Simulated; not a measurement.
Geometry optimisation, DFT PBE, scalar-relativistic, plane waves, PAW.

Input:

```yaml
accuracy: low
crystal:
  lattice:
    - [5.778, 0.0, 0.0]
    - [0.0, 5.654, 0.0]
    - [0.0, 0.0, 17.169912]
  atoms:
    - { symbol: W, position: [0.0, 0.0, 0.0582414] }
    - { symbol: C, position: [0.5, 0.25, 0.1553861] }
    - { symbol: W, position: [0.25, 0.0, 0.2039584] }
    - { symbol: C, position: [0.25, 0.25, 0.301103] }
    - { symbol: W, position: [0.0, 0.5, 0.0582414] }
    - { symbol: C, position: [0.5, 0.75, 0.1553861] }
    - { symbol: W, position: [0.25, 0.5, 0.2039584] }
    - { symbol: C, position: [0.25, 0.75, 0.301103] }
    - { symbol: W, position: [0.5, 0.0, 0.0582414] }
    - { symbol: C, position: [1.0, 0.25, 0.1553861] }
    - { symbol: W, position: [0.75, 0.0, 0.2039584] }
    - { symbol: C, position: [0.75, 0.25, 0.301103] }
    - { symbol: W, position: [0.5, 0.5, 0.0582414] }
    - { symbol: C, position: [1.0, 0.75, 0.1553861] }
    - { symbol: W, position: [0.75, 0.5, 0.2039584] }
    - { symbol: C, position: [0.75, 0.75, 0.301103] }
    - { symbol: C, position: [0.6102142, 0.0931891, 0.3581796] }
    - { symbol: O, position: [0.6102142, 0.0931891, 0.4257396] }
basis:
  ecutwfc: 420.0
kpoints:
  mp_grid: { grid: [3, 3, 1] }
hamiltonian:
  xc: pbe
  pseudopotentials: { kind: paw, paw: { folder: soft_1 } }
scf:
  occupations: { method: fermi_dirac, width: 0.1 }
  lower_state_search: "off"
relax:
  f_tol: 0.08
  max_steps: 25
  adjacent_minimum: "off"
  constraints: [{ sites: [0, 4, 8, 12] }]
output:
  write_density: true
  write_potential: true
  elf: true
  volumetric_format: npy
```

Command:

```bash
$ dft run input.yaml --threads 2 --pin off --max-ram 5120MiB --backend cpu --events-out ev --progress --plain --runs-dir out
```

Problem. Where does it end, and by what steps?

Solution. The run ended unconverged. Limits of this set-up: coarse k mesh, thin slab, slab without dipole correction, no dispersion correction for a molecule that may bind weakly, low accuracy level. After 24 steps the energy has fallen by 9.476 eV; O18 moved furthest, 1.66 Å. Joined: W3–C16, C4–W11, C4–C12, C4–W15, W7–C16, C8–C16.

```tsv
step	energy less start (eV)	largest force component (eV/Å)	accepted
0	0.0000	3.592	yes
1	-1.9179	2.987	yes
2	-2.9666	3.783	yes
3	-3.5610	2.598	yes
4	-4.1553	2.444	yes
5	-4.9208	3.524	yes
6	-6.0950	4.530	yes
7	-7.5516	2.344	yes
8	-6.6345	16.429	no
9	-7.9214	1.513	yes
10	-8.1386	0.792	yes
11	-8.2989	1.358	yes
12	-8.4041	1.248	yes
13	-8.5841	2.004	yes
14	-8.8817	2.526	yes
15	-9.0021	2.481	yes
16	-9.1369	2.047	yes
17	-9.2440	1.071	yes
18	-9.3083	0.928	yes
19	-9.3618	0.590	yes
20	-9.4059	0.304	yes
21	-9.4388	0.366	yes
22	-9.4602	0.443	yes
23	-9.4763	0.356	yes
24	-9.4756	0.798	no
```

```xyz
18
Lattice="5.7780 0.0000 0.0000 0.0000 5.6540 0.0000 0.0000 0.0000 17.1699" Properties=species:S:1:pos:R:3
W 0.000 0.000 1.000
C 2.871 1.413 2.529
W 1.451 -0.012 3.481
C 2.569 1.414 4.574
W 0.000 2.827 1.000
C 2.794 4.241 2.484
W 1.451 2.839 3.481
C 1.767 4.240 5.099
W 2.889 0.000 1.000
C 5.794 1.413 2.628
W 4.291 -0.018 3.430
C 3.906 1.413 5.105
W 2.889 2.827 1.000
C 5.692 4.241 2.635
W 4.291 2.846 3.430
C 3.046 4.241 4.676
C 4.435 1.417 6.325
O 4.930 1.419 7.373
```

The run took 2.9 min on 2 threads of Intel(R) Xeon(R) Platinum 8488C (Sapphire Rapids), with other jobs on the host, peak memory 1 GiB.
